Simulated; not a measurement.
# CaMg3O4 from CaO and MgO: a reaction energy

Program: the program's Python interface.

Typed at the interpreter:
```pycon
>>> from collections import Counter
>>> import warnings
>>> import dft as az
>>> import numpy as np
>>> PHASES = {
...     'CaMg3O4 Pm-3m': (
...         [(4.44601902, 0.0, 0.0), (0.0, 4.44601902, 0.0), (0.0, 0.0, 4.44601902)],
...         [
...             ('Ca', (0.0, 0.0, 0.0)),
...             ('Mg', (0.0, 0.5, 0.5)),
...             ('Mg', (0.5, 0.0, 0.5)),
...             ('Mg', (0.5, 0.5, 0.0)),
...             ('O', (0.5, 0.0, 0.0)),
...             ('O', (0.5, 0.5, 0.5)),
...             ('O', (0.0, 0.0, 0.5)),
...             ('O', (0.0, 0.5, 0.0)),
...         ],
...     ),
...     'CaO Fm-3m': (
...         [(0.0, 2.4065, 2.4065), (2.4065, 0.0, 2.4065), (2.4065, 2.4065, 0.0)],
...         [
...             ('Ca', (0.0, 0.0, 0.0)),
...             ('O', (0.5, 0.5, 0.5)),
...         ],
...     ),
...     'MgO Fm-3m': (
...         [(0.0, 2.1085, 2.1085), (2.1085, 0.0, 2.1085), (2.1085, 2.1085, 0.0)],
...         [
...             ('Mg', (0.0, 0.0, 0.0)),
...             ('O', (0.5, 0.5, 0.5)),
...         ],
...     ),
... }
>>> def build(vectors, sites):
...     crystal = az.Crystal(lattice=az.Lattice.of(vectors))
...     for symbol, position in sites:
...         crystal = crystal.atom(symbol, position)
...     return crystal
...
>>> def compute(name, crystal):
...     calc = (
...         crystal.calculation()
...         .functional('PBEsol')
...         .basis(550)
...         .kpoints(spacing=0.3)
...         .occupations('gaussian', width=0.01)
...         .stress()
...     )
...     calc = calc.relax(force_tolerance=0.02, max_steps=30, fix_cell=['shape'])
...     return calc.run(threads=1, pin='off')
...
>>> def counts(outcome):
...     return Counter(site.symbol for site in outcome.lattice.sites)
...
>>> def volume_per_atom(outcome):
...     return abs(np.linalg.det(outcome.lattice.cell_ang)) / len(outcome.lattice.sites)
...
>>> warnings.simplefilter('ignore', az.DeckWarning)
>>> phases = {name: build(*cell) for name, cell in PHASES.items()}
>>> done = {name: compute(name, crystal) for name, crystal in phases.items()}
>>> # balance the reaction cell by cell
>>> elements = sorted(counts(done['CaMg3O4 Pm-3m']))
>>> matrix = np.array([[counts(done[name])[e] for name in ('CaO Fm-3m', 'MgO Fm-3m')] for e in elements], float)
>>> x = np.linalg.lstsq(matrix, [counts(done['CaMg3O4 Pm-3m'])[e] for e in elements], rcond=None)[0]
>>> energy = done['CaMg3O4 Pm-3m'].report['energy_sigma0_ev'] - sum(k * done[name].report['energy_sigma0_ev'] for k, name in zip(x, ('CaO Fm-3m', 'MgO Fm-3m')))
>>> n = len(done['CaMg3O4 Pm-3m'].lattice.sites)
>>> before = sum(k * len(done[name].lattice.sites) * volume_per_atom(done[name]) for k, name in zip(x, ('CaO Fm-3m', 'MgO Fm-3m'))) / n
>>> print(f'{x[0]:.3f} cells of CaO Fm-3m + {x[1]:.3f} cells of MgO Fm-3m -> 1 cell of CaMg3O4 Pm-3m')
1.000 cells of CaO Fm-3m + 3.000 cells of MgO Fm-3m -> 1 cell of CaMg3O4 Pm-3m
>>> print(f'reaction energy {1000 * energy / n:+.1f} meV/atom ({96.4853 * energy / n:+.2f} kJ per mole of atoms)')
reaction energy +129.9 meV/atom (+12.53 kJ per mole of atoms)
>>> print(f'volume per atom {before:.3f} -> {volume_per_atom(done["CaMg3O4 Pm-3m"]):.3f} A^3')
volume per atom 10.404 -> 10.642 A^3
```

The reaction energy is +129.9 meV an atom, so the product lies above the reactants. The volume per atom goes from 10.404 to 10.642 Å³ (+2.3 %).

What to keep in mind:
- Atoms and volume are relaxed with the cell's shape held, which in cells of lower than cubic symmetry can hide stresses and shift volumes.
- The cells come from databases of deposited and of computed structures, and not all need be stable phases.
- The reactants and the product are the structures named, not necessarily the lowest of each compound, so sign and change of volume hang on that choice. A semilocal functional's error on such energies is often 0.05 to 0.1 eV an atom, and 0.1 to 0.3 eV against gases such as O2 or F2.
- Run time: 25 s on 1 thread of Arm Neoverse V1, with other jobs on the host, peak memory 0.44 GiB.
